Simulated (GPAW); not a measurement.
# MgO2 (Pa-3) in GPAW: further runs

Aim: see how the results for MgO2 move with the level of theory and the settings. Levels: PBEsol, PBEsol+D3, PBEsol+D3(BJ), PBEsol+D3(BJ)+ATM, PBEsol+D4. Tasks: relaxation of cell and atoms.

All numbers are computed with GPAW 26.7.0; they aren't measurements. Logs are shortened: lines on timing, memory, paths and dates and some standing lists are left out, and cuts for length are marked. The log counts tension as positive stress, the text compression.

**1. Starting point**

The structure is cubic, space group Pa-3 (No. 205). The conventional cell has a = 4.829 Å, b = 4.829 Å, c = 4.829 Å, α = 90.00°, β = 90.00°, γ = 90.00°. Mg (site symmetry -3) is surrounded by 6 O at 2.07 Å. O (site symmetry 3) has 1 O at 1.50 Å as nearest neighbours.

The cell is a database's computed one.

**2. Relaxation of cell and atoms, PBEsol**

The input, run.py:

```python
from ase import Atoms
from ase.filters import FrechetCellFilter
from ase.io import write
from ase.optimize import BFGS
from gpaw import GPAW, PW, setup_paths

setup_paths.insert(0, '.')

atoms = Atoms(['Mg', 'Mg', 'Mg', 'Mg', 'O', 'O', 'O', 'O', 'O', 'O', 'O', 'O'],
              cell=[[4.82861247, 0.0, 0.0],
                    [0.0, 4.82861247, 0.0],
                    [0.0, 0.0, 4.82861247]],
              scaled_positions=[[0.0, 0.0, 0.0],
                                [0.5, 0.0, 0.5],
                                [0.5, 0.5, 0.0],
                                [0.0, 0.5, 0.5],
                                [0.58942444, 0.91057556, 0.08942444],
                                [0.91057556, 0.08942444, 0.58942444],
                                [0.08942444, 0.58942444, 0.91057556],
                                [0.41057556, 0.41057556, 0.41057556],
                                [0.58942444, 0.58942444, 0.58942444],
                                [0.91057556, 0.41057556, 0.08942444],
                                [0.08942444, 0.91057556, 0.41057556],
                                [0.41057556, 0.08942444, 0.91057556]],
              pbc=True)

calc = GPAW(mode=PW(800),
            xc='PBEsol',
            kpts={'size': (4, 4, 4), 'gamma': True},
            occupations={'name': 'fermi-dirac', 'width': 0.05},
            nbands=71,
            convergence={'density': 1e-05, 'forces': 0.0001},
            maxiter=150,
            txt='gpaw.txt')
atoms.calc = calc
opt = BFGS(FrechetCellFilter(atoms), trajectory='relax.traj', logfile='-')
done = opt.run(fmax=0.02, steps=60)
calc.write('gs.gpw')
write('result.traj', atoms)
print('Converged:', done)
print('Cell:', atoms.cell.cellpar().round(4))
print('Volume:', round(atoms.get_volume(), 4))
print(atoms.get_scaled_positions().round(5))
```

Potentials or basis: PAW data sets generated in the run's folder for this functional, pw.

On the command line:

```
> gpaw-setup -f PBEsol Mg O
> OMP_NUM_THREADS=1 python run.py
```

gpaw.txt:

```text
__  _  _
 | _ |_)|_||  |
 |__||  | ||/\| - 26.7.0

Input parameters:
  mode=PW(ecut=800.0),
  convergence={'density': 1e-05, 'forces': 0.0001},
  kpts=MonkhorstPack(size=(4, 4, 4), gamma=True),
  maxiter=150,
  nbands=71,
  occupations=Occupations(name='fermi-dirac', width=0.05),
  xc=XC(name='PBEsol')

Diagonalizing LCAO Hamiltonian
Converting LCAO to pw mode
    .-----------.
   /|           |
  / O           |
 *  | O         |
 | MgO    O     |
 |  |  O    O   |
 |  .--Mg--O----.
 | /     Mg  O /
 |/           /
 Mg----------*

Atoms  # Å, Bohr magnetons
|    | symbol |        x |        y |        z |    initial magnetic moments |
|----|--------|----------|----------|----------|-----------------------------|
|  0 |     Mg | 0.000000 | 0.000000 | 0.000000 | ( 0.0000,  0.0000,  0.0000) |
|  1 |     Mg | 2.414306 | 0.000000 | 2.414306 | ( 0.0000,  0.0000,  0.0000) |
|  2 |     Mg | 2.414306 | 2.414306 | 0.000000 | ( 0.0000,  0.0000,  0.0000) |
|  3 |     Mg | 0.000000 | 2.414306 | 2.414306 | ( 0.0000,  0.0000,  0.0000) |
|  4 |      O | 2.846102 | 4.396817 | 0.431796 | ( 0.0000,  0.0000,  0.0000) |
|  5 |      O | 4.396817 | 0.431796 | 2.846102 | ( 0.0000,  0.0000,  0.0000) |
|  6 |      O | 0.431796 | 2.846102 | 4.396817 | ( 0.0000,  0.0000,  0.0000) |
|  7 |      O | 1.982510 | 1.982510 | 1.982510 | ( 0.0000,  0.0000,  0.0000) |
|  8 |      O | 2.846102 | 2.846102 | 2.846102 | ( 0.0000,  0.0000,  0.0000) |
|  9 |      O | 4.396817 | 1.982510 | 0.431796 | ( 0.0000,  0.0000,  0.0000) |
| 10 |      O | 0.431796 | 4.396817 | 1.982510 | ( 0.0000,  0.0000,  0.0000) |
| 11 |      O | 1.982510 | 0.431796 | 4.396817 | ( 0.0000,  0.0000,  0.0000) |

Unit cell  # Å
| periodic |        x |        y |        z |  lengths |    angles |
|----------|----------|----------|----------|----------|-----------|
|      yes | 4.828612 | 0.000000 | 0.000000 | 4.828612 | 90.000000 |
|      yes | 0.000000 | 4.828612 | 0.000000 | 4.828612 | 90.000000 |
|      yes | 0.000000 | 0.000000 | 4.828612 | 4.828612 | 90.000000 |

Number of symmetries: 6
Symmetry operations  # r_c * U_cc + t_c -> r_c
|   | kind |            matrix            |
|---|------|------------------------------|
| 0 |  E   |  1, 0, 0,  0, 1, 0,  0, 0, 1 |
| 1 |  C3  |  0, 1, 0,  0, 0, 1,  1, 0, 0 |
| 2 |  C3  |  0, 0, 1,  1, 0, 0,  0, 1, 0 |
| 3 |  S6  |  0, 0,-1, -1, 0, 0,  0,-1, 0 |
| 4 |  S6  |  0,-1, 0,  0, 0,-1, -1, 0, 0 |
| 5 |  i   | -1, 0, 0,  0,-1, 0,  0, 0,-1 |

BZ-sampling:
  Number of BZ points: 64
  Number of IBZ points: 14

  Monkhorst-Pack size: [4, 4, 4]
  Monkhorst-Pack shift: [0.125, 0.125, 0.125]

K-points  # in reciprocal-cell coordinates
|     |                                coordinates |     weight |
|-----|--------------------------------------------|------------|
|   0 | (  0.00000000,   0.00000000,   0.00000000) | 0.01562500 |
|   1 | (  0.25000000,   0.00000000,  -0.25000000) | 0.09375000 |
|   2 | (  0.25000000,   0.00000000,   0.00000000) | 0.09375000 |
|   3 | (  0.25000000,   0.25000000,  -0.25000000) | 0.09375000 |
|   4 | (  0.25000000,   0.25000000,   0.00000000) | 0.09375000 |
|   5 | (  0.25000000,   0.25000000,   0.25000000) | 0.03125000 |
|   6 | (  0.50000000,   0.00000000,   0.00000000) | 0.04687500 |
|   7 | (  0.50000000,   0.00000000,   0.25000000) | 0.09375000 |
|   8 | (  0.50000000,   0.25000000,  -0.25000000) | 0.09375000 |
|   9 | (  0.50000000,   0.25000000,   0.00000000) | 0.09375000 |
| ... |                                            |            |
|  13 | (  0.50000000,   0.50000000,   0.50000000) | 0.01562500 |
[... 182 lines left out ...]
Forces  # eV/Ang
|        x |        y |        z |
|----------|----------|----------|
|  0.00000 |  0.00000 |  0.00000 |  # Mg   0
|  0.00000 |  0.00000 |  0.00000 |  # Mg   1
|  0.00000 |  0.00000 |  0.00000 |  # Mg   2
| -0.00000 |  0.00000 | -0.00000 |  # Mg   3
| -0.21455 |  0.21455 | -0.21455 |  # O    4
|  0.21455 | -0.21455 | -0.21455 |  # O    5
| -0.21455 | -0.21455 |  0.21455 |  # O    6
|  0.21455 |  0.21455 |  0.21455 |  # O    7
| -0.21455 | -0.21455 | -0.21455 |  # O    8
|  0.21455 |  0.21455 | -0.21455 |  # O    9
| -0.21455 |  0.21455 |  0.21455 |  # O   10
|  0.21455 | -0.21455 |  0.21455 |  # O   11

Interpolating wave functions to new cell

          O

           OO   O
         Mg
             O   OO
             Mg
               Mg  O
       Mg

Atoms  # Å, Bohr magnetons
|    | symbol |        x |        y |        z |    initial magnetic moments |
|----|--------|----------|----------|----------|-----------------------------|
|  0 |     Mg | 0.000000 | 0.000000 | 0.000000 | ( 0.0000,  0.0000,  0.0000) |
|  1 |     Mg | 2.414458 | 0.000000 | 2.414458 | ( 0.0000,  0.0000,  0.0000) |
|  2 |     Mg | 2.414458 | 2.414458 | 0.000000 | ( 0.0000,  0.0000,  0.0000) |
|  3 |     Mg | 0.000000 | 2.414458 | 2.414458 | ( 0.0000,  0.0000,  0.0000) |
|  4 |      O | 2.843215 | 4.400157 | 0.428758 | ( 0.0000,  0.0000,  0.0000) |
|  5 |      O | 4.400157 | 0.428758 | 2.843215 | ( 0.0000,  0.0000,  0.0000) |
|  6 |      O | 0.428758 | 2.843215 | 4.400157 | ( 0.0000,  0.0000,  0.0000) |
|  7 |      O | 1.985700 | 1.985700 | 1.985700 | ( 0.0000,  0.0000,  0.0000) |
|  8 |      O | 2.843216 | 2.843216 | 2.843216 | ( 0.0000,  0.0000,  0.0000) |
|  9 |      O | 4.400157 | 1.985700 | 0.428758 | ( 0.0000,  0.0000,  0.0000) |
| 10 |      O | 0.428758 | 4.400157 | 1.985700 | ( 0.0000,  0.0000,  0.0000) |
| 11 |      O | 1.985700 | 0.428758 | 4.400157 | ( 0.0000,  0.0000,  0.0000) |

Unit cell  # Å
| periodic |        x |        y |        z |  lengths |    angles |
|----------|----------|----------|----------|----------|-----------|
|      yes | 4.828915 | 0.000000 | 0.000000 | 4.828915 | 90.000000 |
|      yes | 0.000000 | 4.828915 | 0.000000 | 4.828915 | 90.000000 |
|      yes | 0.000000 | 0.000000 | 4.828915 | 4.828915 | 90.000000 |

Number of symmetries: 6
Symmetry operations  # r_c * U_cc + t_c -> r_c
|   | kind |            matrix            |
|---|------|------------------------------|
| 0 |  E   |  1, 0, 0,  0, 1, 0,  0, 0, 1 |
| 1 |  C3  |  0, 1, 0,  0, 0, 1,  1, 0, 0 |
| 2 |  C3  |  0, 0, 1,  1, 0, 0,  0, 1, 0 |
| 3 |  S6  |  0, 0,-1, -1, 0, 0,  0,-1, 0 |
| 4 |  S6  |  0,-1, 0,  0, 0,-1, -1, 0, 0 |
| 5 |  i   | -1, 0, 0,  0,-1, 0,  0, 0,-1 |

BZ-sampling:
  Number of BZ points: 64
  Number of IBZ points: 14

  Monkhorst-Pack size: [4, 4, 4]
  Monkhorst-Pack shift: [0.125, 0.125, 0.125]

K-points  # in reciprocal-cell coordinates
|     |                                coordinates |     weight |
|-----|--------------------------------------------|------------|
|   0 | (  0.00000000,   0.00000000,   0.00000000) | 0.01562500 |
|   1 | (  0.25000000,   0.00000000,  -0.25000000) | 0.09375000 |
|   2 | (  0.25000000,   0.00000000,   0.00000000) | 0.09375000 |
|   3 | (  0.25000000,   0.25000000,  -0.25000000) | 0.09375000 |
|   4 | (  0.25000000,   0.25000000,   0.00000000) | 0.09375000 |
|   5 | (  0.25000000,   0.25000000,   0.25000000) | 0.03125000 |
|   6 | (  0.50000000,   0.00000000,   0.00000000) | 0.04687500 |
|   7 | (  0.50000000,   0.00000000,   0.25000000) | 0.09375000 |
|   8 | (  0.50000000,   0.25000000,  -0.25000000) | 0.09375000 |
|   9 | (  0.50000000,   0.25000000,   0.00000000) | 0.09375000 |
| ... |                                            |            |
|  13 | (  0.50000000,   0.50000000,   0.50000000) | 0.01562500 |
[... 1484 lines left out ...]
Stress tensor  # eV/Ang^3
|        x |        y |        z |
|----------|----------|----------|
| 0.000030 | 0.000019 | 0.000019 |
| 0.000019 | 0.000030 | 0.000019 |
| 0.000019 | 0.000019 | 0.000030 |

Forces  # eV/Ang
|        x |        y |        z |
|----------|----------|----------|
|  0.00000 |  0.00000 | -0.00000 |  # Mg   0
| -0.00000 | -0.00000 |  0.00000 |  # Mg   1
| -0.00000 |  0.00000 | -0.00000 |  # Mg   2
|  0.00000 |  0.00000 | -0.00000 |  # Mg   3
|  0.00030 | -0.00092 |  0.00042 |  # O    4
| -0.00092 |  0.00042 |  0.00030 |  # O    5
|  0.00042 |  0.00030 | -0.00092 |  # O    6
| -0.00081 | -0.00081 | -0.00081 |  # O    7
|  0.00081 |  0.00081 |  0.00081 |  # O    8
| -0.00042 | -0.00030 |  0.00092 |  # O    9
|  0.00092 | -0.00042 | -0.00030 |  # O   10
| -0.00030 |  0.00092 | -0.00042 |  # O   11

# Writing to gs.gpw (mode='')
```

It took 11 min on 1 thread of Arm Neoverse V1, shared host; peak memory 0.47 GiB.

Results:

* Free energy: -71.7848 eV
* Relaxed volume: 9.48 Å³/atom
* Relaxed cell: a = 4.846 Å, b = 4.846 Å, c = 4.846 Å, α = 90.00°, β = 90.00°, γ = 90.00°
* Space group after relaxing (to 0.05 Å): Pa-3 (No. 205)
* Energy gained by relaxing: 1.6 meV/atom
* Ionic steps: 7
* Pressure after relaxing: 0.0 GPa
* Band gap on the k mesh: 3.97 eV, indirect (least direct gap 4.17 eV)

Step by step:
```tsv
step	energy change (eV)	largest force (eV/Å)	pressure (GPa)	volume (Å³)
1	0.0000	0.3716	0.90	112.58
2	-0.0108	0.1280	1.28	112.60
3	-0.0118	0.0108	1.45	112.65
4	-0.0123	0.0177	1.41	112.69
5	-0.0180	0.0613	0.32	113.63
6	-0.0188	0.0237	0.07	113.79
7	-0.0189	0.0014	0.00	113.82
```

Final structure:
```
Mg O
1.0
     4.84625   -0.00004   -0.00004
    -0.00004    4.84625   -0.00004
    -0.00004   -0.00004    4.84625
Mg O
4 8
Direct
  0.00000 0.00000 0.00000
  0.50000 0.00000 0.50000
  0.50000 0.50000 0.00000
  0.00000 0.50000 0.50000
  0.58829 0.91174 0.08828
  0.91174 0.08828 0.58829
  0.08828 0.58829 0.91174
  0.41172 0.41172 0.41172
  0.58828 0.58828 0.58828
  0.91172 0.41171 0.08826
  0.08826 0.91172 0.41171
  0.41171 0.08826 0.91172
```

Caveat: the real-space grid changes only in steps as the cell moves. Expect the measured gap to be larger: semilocal functionals such as PBEsol lack the derivative discontinuity.

**3. Relaxation of cell and atoms, PBEsol+D3**

run.py, as its differences from that of step 2:

```diff
@@ -1,2 +1,3 @@
 from ase import Atoms
+from ase.calculators.mixing import SumCalculator
 from ase.filters import FrechetCellFilter
@@ -4,2 +5,3 @@
 from ase.optimize import BFGS
+from dftd3.ase import DFTD3
 from gpaw import GPAW, PW, setup_paths
@@ -34,3 +36,3 @@
             txt='gpaw.txt')
-atoms.calc = calc
+atoms.calc = SumCalculator([calc, DFTD3(method='pbesol', damping='d3zero')])
 opt = BFGS(FrechetCellFilter(atoms), trajectory='relax.traj', logfile='-')
```

Potentials or basis: PAW data sets generated in the run's folder for this functional, pw.

On the command line:

```
> gpaw-setup -f PBEsol Mg O
> OMP_NUM_THREADS=1 python run.py
```

Run time: 4.9 min. Hardware: 1 thread of Arm Neoverse V1, shared host; peak memory 0.45 GiB.

It converged, with:

| Property | Result |
| --- | --- |
| Free energy | -73.1579 eV |
| Relaxed volume | 9.38 Å³/atom |
| Relaxed cell | a = 4.828 Å, b = 4.828 Å, c = 4.828 Å, α = 90.00°, β = 90.00°, γ = 90.00° |
| Space group after relaxing (to 0.05 Å) | Pa-3 (No. 205) |
| Energy gained by relaxing | 0.9 meV/atom |
| Ionic steps | 3 |
| Pressure after relaxing | 0.1 GPa |
| Largest force after relaxing | 0.005 eV/Å |
| Band gap on the k mesh | 4.00 eV, indirect (least direct gap 4.21 eV) |
| Dispersion energy per atom | -0.115 eV |

Forces on the atoms (eV/Å):
```
Mg   0.000  0.000  0.000
Mg   0.000  0.000  0.000
Mg   0.000  0.000  0.000
Mg   0.000  0.000  0.000
O    0.003 -0.003  0.003
O   -0.003  0.003  0.003
O    0.003  0.003 -0.003
O   -0.003 -0.003 -0.003
O    0.003  0.003  0.003
O   -0.003 -0.003  0.003
O    0.003 -0.003 -0.003
O   -0.003  0.003 -0.003
```

Step by step:
| step | energy change (eV) | largest force (eV/Å) | pressure (GPa) | volume (Å³) |
| --- | --- | --- | --- | --- |
| 1 | 0.0000 | 0.3595 | -0.55 | 112.58 |
| 2 | -0.0100 | 0.1218 | -0.15 | 112.57 |
| 3 | -0.0104 | 0.0055 | 0.07 | 112.56 |

Final structure:
```yaml
crystal:
  lattice:
    - [4.82835, 0.00000, 0.00000]
    - [0.00000, 4.82835, 0.00000]
    - [0.00000, 0.00000, 4.82835]
  atoms:
    - { symbol: Mg, position: [0.00000, 0.00000, 0.00000] }
    - { symbol: Mg, position: [0.50000, 0.00000, 0.50000] }
    - { symbol: Mg, position: [0.50000, 0.50000, 0.00000] }
    - { symbol: Mg, position: [0.00000, 0.50000, 0.50000] }
    - { symbol: O, position: [0.58850, 0.91150, 0.08850] }
    - { symbol: O, position: [0.91150, 0.08850, 0.58850] }
    - { symbol: O, position: [0.08850, 0.58850, 0.91150] }
    - { symbol: O, position: [0.41150, 0.41150, 0.41150] }
    - { symbol: O, position: [0.58850, 0.58850, 0.58850] }
    - { symbol: O, position: [0.91150, 0.41150, 0.08850] }
    - { symbol: O, position: [0.08850, 0.91150, 0.41150] }
    - { symbol: O, position: [0.41150, 0.08850, 0.91150] }
```

Levels at points of the mesh, in eV from the valence-band top:
| k point | band 42 | band 43 | band 44 | band 45 | band 46 | band 47 |
| --- | --- | --- | --- | --- | --- | --- |
| (0.00, 0.00, 0.00) | -0.50 | 0.00 | 0.00 | 4.71 | 4.71 | 4.71 |
| (0.50, 0.00, 0.00) | -0.73 | -0.13 | -0.13 | 4.08 | 4.08 | 4.56 |
| (0.50, 0.50, 0.00) | -0.50 | -0.50 | -0.50 | 4.31 | 4.31 | 4.31 |
| (0.50, 0.50, 0.50) | -0.57 | -0.57 | -0.57 | 4.64 | 4.64 | 4.64 |

Caveat: the real-space grid changes only in steps as the cell moves. As with any semilocal functional, this PBEsol gap is likely too small.

[end of part 1 of 3]
